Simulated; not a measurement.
**MnAl12: one candidate structure**

Aim: relax MnAl12 from this start, structure listed in a database for this formula (Im-3, No. 204), and see where it ends.

Program: an electronic-structure code. Level of theory: DFT PBE, scalar-relativistic, plane waves, PAW. These are calculated values, not measurements.

1 further run of the same task is left out (it didn't finish).

## 1. The system as given

The structure is cubic, space group Im-3 (No. 204). Conventional cell: a = 7.404 Å, b = 7.404 Å, c = 7.404 Å, α = 90.00°, β = 90.00°, γ = 90.00°. Mn (site symmetry m-3) has 12 Al at 2.64 Å as nearest neighbours. Around Al (site symmetry m) lie 1 Mn at 2.64 Å and 10 Al at 2.74 to 2.89 Å.

Coordinates:

```cif
data_structure
_symmetry_space_group_name_H-M 'P 1'
_symmetry_Int_Tables_number 1
_cell_length_a 6.4122
_cell_length_b 6.4122
_cell_length_c 6.4122
_cell_angle_alpha 109.471
_cell_angle_beta 109.471
_cell_angle_gamma 109.471
_cell_volume 202.95
loop_
_atom_site_label
_atom_site_type_symbol
_atom_site_fract_x
_atom_site_fract_y
_atom_site_fract_z
_atom_site_occupancy
Mn1 Mn 0.00000 0.00000 0.00000 1
Al1 Al 0.30488 0.11971 0.81482 1
Al2 Al 0.69512 0.88029 0.18518 1
Al3 Al 0.69512 0.50994 0.81482 1
Al4 Al 0.30488 0.49006 0.18518 1
Al5 Al 0.11971 0.81482 0.30488 1
Al6 Al 0.88029 0.18518 0.69512 1
Al7 Al 0.50994 0.81482 0.69512 1
Al8 Al 0.49006 0.18518 0.30488 1
Al9 Al 0.81482 0.30488 0.11971 1
Al10 Al 0.18518 0.69512 0.88029 1
Al11 Al 0.81482 0.69512 0.50994 1
Al12 Al 0.18518 0.30488 0.49006 1
```

## 2. Quick check of gap, pressure and forces

Contents of input.yaml:

```yaml
crystal:
  lattice:
    - [-3.70208261, 3.70208261, 3.70208261]
    - [3.70208261, -3.70208261, 3.70208261]
    - [3.70208261, 3.70208261, -3.70208261]
  atoms:
    - { symbol: Mn, position: [0.0, 0.0, 0.0], spin: 4.0 }
    - { symbol: Al, position: [0.30488384, 0.11970564, 0.8148218] }
    - { symbol: Al, position: [0.69511616, 0.88029436, 0.1851782] }
    - { symbol: Al, position: [0.69511616, 0.50993797, 0.8148218] }
    - { symbol: Al, position: [0.30488384, 0.49006203, 0.1851782] }
    - { symbol: Al, position: [0.11970564, 0.8148218, 0.30488384] }
    - { symbol: Al, position: [0.88029436, 0.1851782, 0.69511616] }
    - { symbol: Al, position: [0.50993797, 0.8148218, 0.69511616] }
    - { symbol: Al, position: [0.49006203, 0.1851782, 0.30488384] }
    - { symbol: Al, position: [0.8148218, 0.30488384, 0.11970564] }
    - { symbol: Al, position: [0.1851782, 0.69511616, 0.88029436] }
    - { symbol: Al, position: [0.8148218, 0.69511616, 0.50993797] }
    - { symbol: Al, position: [0.1851782, 0.30488384, 0.49006203] }
basis:
  ecutwfc: 420
kpoints:
  mp_grid: { grid: [4, 4, 4] }
hamiltonian:
  xc: pbe
scf:
  occupations: { method: gaussian, width: 0.1 }
  lower_state_search: "off"
output:
  forces: true
  stress: true
  eigenvalues: true
  populations: true
magnetization:
  spin_polarized: true
```

On the command line:

```
$ dft run input.yaml --threads 1 --pin off --max-ram 2560MiB --backend cpu --events-out ev --progress --plain --runs-dir out
```

Log, cut to the lines that bear on the results:

```text
[...]
SCF converged after 26 iterations
Magnetization: -0.0009 μB (25.4995 up, 25.5005 down)
Absolute magnetization: 0.0012 μB (∫|ρ↑−ρ↓|, with the PAW one-centre terms)
Spin contamination: 0.0000 ħ² per cell (⟨S²⟩ above its minimum at these occupations)
[...]
Free energy (F): -10349.983974 eV
[...]
E sigma→0 (E₀):  -10349.968474 eV
Entropy (-TS):   -0.030999 eV (-2.385 meV/atom)
Fermi energy:    8.719406 eV
[...]
--- Forces (eV/Å), atoms counted from 1 ---
  atom   1  Mn    -0.00000000     0.00000000    -0.00000000
  atom   2  Al    -0.03829750     0.00000000    -0.00580577
  atom   3  Al     0.03829750    -0.00000000     0.00580577
  atom   4  Al    -0.03829750    -0.00000000     0.00580577
  atom   5  Al     0.03829750    -0.00000000    -0.00580577
  atom   6  Al     0.00000000    -0.00580577    -0.03829750
  atom   7  Al     0.00000000     0.00580577     0.03829750
  atom   8  Al    -0.00000000     0.00580577    -0.03829750
[...]
--- Stress (GPa, compression-positive) ---
        2.862237       0.000000       0.000000
        0.000000       2.862237       0.000000
        0.000000      -0.000000       2.862237
  P = ⅓ Tr σ = 2.8622 GPa (28.622 kbar)
--- Band table (eV; the first three rows and the last of 16) ---
[...]
--- Löwdin populations: 13 sites ---
  site symbol       q [e]    m [muB]
     0     Mn     14.7226    -0.0008
     1     Al      2.9766    -0.0000
     2     Al      2.9766    -0.0000
     3     Al      2.9766    -0.0000
     4     Al      2.9766    -0.0000
     5     Al      2.9766    -0.0000
     6     Al      2.9766    -0.0000
     7     Al      2.9766    -0.0000
     8     Al      2.9766    -0.0000
     9     Al      2.9766    -0.0000
    10     Al      2.9766    -0.0000
    11     Al      2.9766    -0.0000
    12     Al      2.9766    -0.0000
  spilling = 0.010939 (of n_electrons = 51.000000)
```

Wall time 20 s (1 thread of Arm Neoverse V2, shared host); peak memory 0.5 GiB.

Per atom:

| atom | Löwdin electrons |
| --- | --- |
| Mn1 | 14.72 |
| Al2 | 2.98 |
| Al3 | 2.98 |
| Al4 | 2.98 |
| Al5 | 2.98 |
| Al6 | 2.98 |
| Al7 | 2.98 |
| Al8 | 2.98 |
| Al9 | 2.98 |
| Al10 | 2.98 |
| Al11 | 2.98 |
| Al12 | 2.98 |
| Al13 | 2.98 |

The Löwdin counts miss 0.56 of the 51 electrons, which the atomic orbitals do not span, so they are no charges.

The probe gives pressure 2.9 GPa, largest force 0.04 eV/Å, gap on this mesh none (metal). By this gap the next run takes a mesh of 8×8×8.

(Part 1 of 2 ends here.)
